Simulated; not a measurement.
**Fe: response to strain**

Aim: deform Fe (zz strain of +1 %) and compute stress, forces and field gradients with LAPW, PAW and all-electron datasets made for the crystal.

Computed with an electronic-structure code (DFT PBEsol, scalar-relativistic, unless a step's input says otherwise).

### Step 1. Starting point

The structure is hexagonal, space group P6_3/mmc (No. 194). The conventional cell has a = 2.434 Å, b = 2.434 Å, c = 3.842 Å, α = 90.00°, β = 90.00°, γ = 120.00°. Around Fe (site symmetry -6m2) lie 12 Fe at 2.38 to 2.43 Å.

Structure file:

```cif
data_structure
_symmetry_space_group_name_H-M 'P6_3/mmc'
_symmetry_Int_Tables_number 194
_cell_length_a 2.4342
_cell_length_b 2.4342
_cell_length_c 3.8419
_cell_angle_alpha 90.000
_cell_angle_beta 90.000
_cell_angle_gamma 120.000
_cell_volume 19.71
loop_
_atom_site_label
_atom_site_type_symbol
_atom_site_symmetry_multiplicity
_atom_site_Wyckoff_symbol
_atom_site_fract_x
_atom_site_fract_y
_atom_site_fract_z
_atom_site_occupancy
Fe1 Fe 2 c 0.33333 0.66667 0.25000 1
```

The file gives the conventional cell by its symmetry; the runs use the cell typed in the input.

Atoms are numbered in the order of the input: Fe1, Fe2.

### Step 2. After the deformation

Space group P6_3/mmc before, P6_3/mmc after.

### Step 3. LAPW, all electrons

File input.yaml:

```yaml
crystal:
  lattice:
    - [2.4341575853, 0.0, 0.0]
    - [-1.2170787927, 2.1080423057, 0.0]
    - [0.0, 0.0, 3.8803538147]
  atoms:
    - { symbol: Fe, position: [0.3333333333, 0.6666666667, 0.25] }
    - { symbol: Fe, position: [0.6666666667, 0.3333333333, 0.75] }
kpoints:
  mp_grid: { grid: [17, 17, 10] }
  band_path:
    path:
      - [0.0, 0.0, 0.0]
      - [0.5, 0.0, 0.0]
      - [0.3333333333, 0.3333333333, 0.0]
      - [0.0, 0.0, 0.0]
      - [0.0, 0.0, 0.5]
      - [0.5, 0.0, 0.5]
      - [0.3333333333, 0.3333333333, 0.5]
      - [0.0, 0.0, 0.5]
      - [0.5, 0.0, 0.5]
    npoints: 5
scf:
  occupations: { method: fermi_dirac, width: 0.08 }
hamiltonian:
  xc: pbesol
  pseudopotentials: { kind: all_electron, lapw: { basis_error: 0.00025 } }
output:
  forces: true
  stress: true
  eigenvalues: true
```

Command:

```bash
$ dft run input.yaml --threads 1 --pin off --max-ram 3072MiB --backend cpu --events-out ev --progress --plain --runs-dir out
```

What it wrote, shortened:

```text
LAPW: plane waves up to 10.056 Å⁻¹, error target 2.5e-4 eV per atom; small_component_spin mean_spin; Fe in spheres of 1.198 Å, 16 of its electrons in bands, Dirac shells []
[...]
Pseudopotentials: kind: all_electron
Pseudopotential: Fe, LAPW, valence charge 16, Koelling and Harmon's equation, gaussian nucleus
Functional definition: PBEsol
[...]
Crystal: 2 atoms, lattice volume = 19.911 Å³
Basis set: ecut = 385.2756635566927 eV, 325 PW (Γ), exchange–correlation at level 2
Bands: 20, of which v1, the nominal top of the filled ones, is band 16 counted from 1 (15 counted from 0)
Symmetry: 24 space group operations
Space group: P63/mmc (ITA 194), of the structure as read, at distance tolerance 2.7e-5 Å
k-points: 198 of 2890
[...]
SCF iter   1: F=—  HF=-69205.505375 eV  |F-HF|=—  |Δ(HF+E_count)|=         —  Δρ=2.92e-2  dr2=6.42e-2  ethr=1.99e-4  ⟨swp⟩=3.3  Hψ=56191  notcnv=0
[...]
SCF iter   6: F=-69205.025595 eV  HF=-69205.025595 eV  |F-HF|=4.52e-8  |Δ(HF+E_count)|=   4.19e-7  Δρ=7.79e-6  dr2=8.00e-9  ethr=2.56e-9  ⟨swp⟩=2.0  Hψ=12761  notcnv=0
[...]
NSCF: frozen V_eff on 41 k-points
SCF converged after 6 iterations
Free energy (F): -69205.025595 eV
[...]
E sigma→0 (E₀):  -69204.998793 eV
Entropy (-TS):   -0.053603 eV (-26.801 meV/atom)
Fermi energy:    21.659164 eV
[...]
--- Forces (eV/Å), atoms counted from 1 ---
  atom   1  Fe     0.00000000     0.00000000     0.00000000
  atom   2  Fe    -0.00000000    -0.00000000    -0.00000000
[...]
--- Stress (GPa, compression-positive) ---
       -3.087493       0.000000      -0.000000
        0.000000      -3.087493      -0.000000
       -0.000000      -0.000000      -7.036929
  P = ⅓ Tr σ = -4.4040 GPa (-44.040 kbar)
--- Band table (eV; the first three rows and the last of 198) ---
  k-point 0: bands = ["-65.3371", "-65.1905", "-31.8360", "-31.2405", "-31.2405", "-31.1389", "-31.1389", "-31.1299", "12.4668", "16.4984", "19.9348", "19.9348", "20.0102", "20.4114", "20.4114", "20.8231", "20.8231", "21.9720", "22.4138", "22.4138", "30.4943", "43.2183", "46.7776", "47.2904"]
[...]
```

Run time: 37 s. Hardware: 1 thread of Intel Xeon Platinum 8488C (Sapphire Rapids), shared host; peak memory 0.71 GiB.

Read from it: pressure -4.40 GPa; no gap.

### Step 4. Frozen-core PAW

File input.yaml:

```yaml
crystal:
  lattice:
    - [2.4341575853, 0.0, 0.0]
    - [-1.2170787927, 2.1080423057, 0.0]
    - [0.0, 0.0, 3.8803538147]
  atoms:
    - { symbol: Fe, position: [0.3333333333, 0.6666666667, 0.25] }
    - { symbol: Fe, position: [0.6666666667, 0.3333333333, 0.75] }
kpoints:
  mp_grid: { grid: [17, 17, 10] }
scf:
  occupations: { method: fermi_dirac, width: 0.08 }
hamiltonian:
  xc: pbesol
  pseudopotentials: { kind: paw }
output:
  forces: true
  stress: true
  eigenvalues: true
  efg: { contact_densities: true }
```

Command:

```bash
$ dft run input.yaml --threads 1 --pin off --max-ram 3072MiB --backend cpu --events-out ev --progress --plain --runs-dir out
```

What it wrote, shortened:

```text
[...]
Pseudopotentials: kind: paw
Pseudopotential: Fe, paw, valence charge 16, recommended cutoff 420 eV (normal)
[... 1 set-up line as earlier in the session ...]
[...]
Crystal: 2 atoms, lattice volume = 19.911 Å³
Basis set: ecut = 420 eV, 391 PW (Γ), exchange–correlation on 36×36×54 points (8 copies of the dense FFT grid, shifted against one another)
Bands: 20, of which v1, the nominal top of the filled ones, is band 16 counted from 1 (15 counted from 0)
[... 2 set-up lines as earlier in the session ...]
k-points: 198 of 2890
[...]
SCF iter   1: F=—  HF=-8897.783633 eV  |F-HF|=—  |Δ(HF+E_count)|=         —  Δρ=2.28e-2  dr2=5.81e-2  ethr=1.77e-3  ⟨swp⟩=5.1  Hψ=33241  notcnv=0  defer=112
[...]
Free energy (F): -8897.771093 eV
[...]
E sigma→0 (E₀):  -8897.744320 eV
Entropy (-TS):   -0.053545 eV (-26.773 meV/atom)
Fermi energy:    21.522753 eV
[...]
--- Forces (eV/Å), atoms counted from 1 ---
  atom   1  Fe     0.00000000     0.00000000     0.00000000
  atom   2  Fe     0.00000000    -0.00000000    -0.00000000
[...]
--- Stress (GPa, compression-positive) ---
       -3.022419       0.000000      -0.000000
       -0.000000      -3.022419      -0.000000
       -0.000000      -0.000000      -6.926363
  P = ⅓ Tr σ = -4.3237 GPa (-43.237 kbar)
--- PAW observables at the nuclei: V_zz in 10²¹ V/m², potentials from the cell's mean, atoms counted from 1 ---
  atom   1  Fe V_zz =    -0.301133   η = 0.0000   by run symmetry: allowed
            electrostatic potential = -3215.363671 V   contact ρ = 100359.228360 e/Å³
  atom   2  Fe V_zz =    -0.301133   η = 0.0000   by run symmetry: allowed
            electrostatic potential = -3215.363671 V   contact ρ = 100359.228360 e/Å³
--- Band table (eV; the first three rows and the last of 198) ---
[... band rows left out ...]
[...]
```

Run time: 4.5 s. Hardware: 1 thread of Intel Xeon Platinum 8488C (Sapphire Rapids), shared host; peak memory 0.42 GiB.

Result: pressure -4.32 GPa; no gap; Vzz Fe1 -0.30 (η = 0.00) (10²¹ V/m²).

### Step 5. All-electron PAW on datasets made for the crystal

Edit input.yaml of step 4 so:

```diff
@@ -14,3 +14,3 @@
   xc: pbesol
-  pseudopotentials: { kind: paw }
+  pseudopotentials: { kind: all_electron, datasets: crystal }
 output:
```

Command:

```bash
$ dft run input.yaml --threads 1 --pin off --max-ram 3072MiB --backend cpu --events-out ev --progress --plain --runs-dir out
```

What it wrote, shortened:

```text
[...]
band count auto-derived: 13 (N_el = 16.0; filled up to band 8; 12 by the electrons, moments and atoms)
[...]
[... 1 set-up line as earlier in the session ...]
Pseudopotential: Fe, paw, valence charge 16, recommended cutoff 360 eV (normal), Koelling and Harmon's equation, gaussian nucleus
[... 1 set-up line as earlier in the session ...]
[...]
Crystal: 2 atoms, lattice volume = 19.911 Å³
Basis set: ecut = 360 eV, 313 PW (Γ), exchange–correlation on 32×32×50 points (8 copies of the dense FFT grid, shifted against one another)
Bands: 13, of which v1, the nominal top of the filled ones, is band 8 counted from 1 (7 counted from 0)
[... 2 set-up lines as earlier in the session ...]
k-points: 198 of 2890
[...]
       -0.000000      -0.000000      -7.039221
  P = ⅓ Tr σ = -4.4046 GPa (-44.046 kbar)
  It holds what live shells' own plane waves past their cutoff add
--- PAW observables at the nuclei: V_zz in 10²¹ V/m², potentials from the cell's mean, atoms counted from 1 ---
  atom   1  Fe V_zz =    -0.305671   η = 0.0000   by run symmetry: allowed
            electrostatic potential = -3213.987256 V   contact ρ = 100420.377485 e/Å³
  atom   2  Fe V_zz =    -0.305671   η = 0.0000   by run symmetry: allowed
            electrostatic potential = -3213.987256 V   contact ρ = 100420.377485 e/Å³
--- Band table (eV; the first three rows and the last of 198) ---
  k-point 0: bands = ["12.4668", "16.4985", "19.9350", "19.9350", "20.0104", "20.4116", "20.4116", "20.8232", "20.8232", "21.9720", "22.4140", "22.4140", "30.4944"]
[...]
  guard bands above this table: 0 of the run's 13 bands, where the rule asks 2: the bands that hold charge and the lowest empty level above them stay in the table. A level can be missing at the table's top as with no guard band: raise scf.n_extra_bands
```

Wall time 27 s (1 thread of Intel Xeon Platinum 8488C (Sapphire Rapids), shared host); peak memory 0.61 GiB.

In short: pressure -4.40 GPa; Vzz Fe1 -0.31 (η = 0.00) (10²¹ V/m²).

### Step 6. Side by side

Stress (GPa, compression positive):

```csv
method,xx,yy,zz,yz,xz,xy
LAPW,-3.09,-3.09,-7.04,0.00,0.00,0.00
PAW,-3.02,-3.02,-6.93,0.00,0.00,0.00
crystal datasets,-3.09,-3.09,-7.04,0.00,0.00,0.00
```

| method | pressure (GPa) | Vzz Fe1 (10²¹ V/m²) | SCF cycles, all passes |
| --- | --- | --- | --- |
| LAPW | -4.40 | – | 6 |
| PAW | -4.32 | -0.30 | 6 |
| crystal datasets | -4.40 | -0.31 | 8 |

### Step 7. What came out

```
                                 quantity                                              value
                                 pressure  LAPW -4.40, PAW -4.32, crystal datasets -4.40 GPa
largest shear or deviatoric stress (LAPW)                                           2.63 GPa
```

In words: The largest part of the stress beyond the pressure is 2.63 GPa in size, in the zz component; the atoms are carried along and not relaxed. No run of the undeformed cell stands beside it, so the pressure holds what the given cell had before the change. PAW: stress within 0.11 GPa of LAPW. Crystal datasets: stress within 0.01 GPa of LAPW. Spin polarisation is left out here, though a magnetic state may lie well lower.

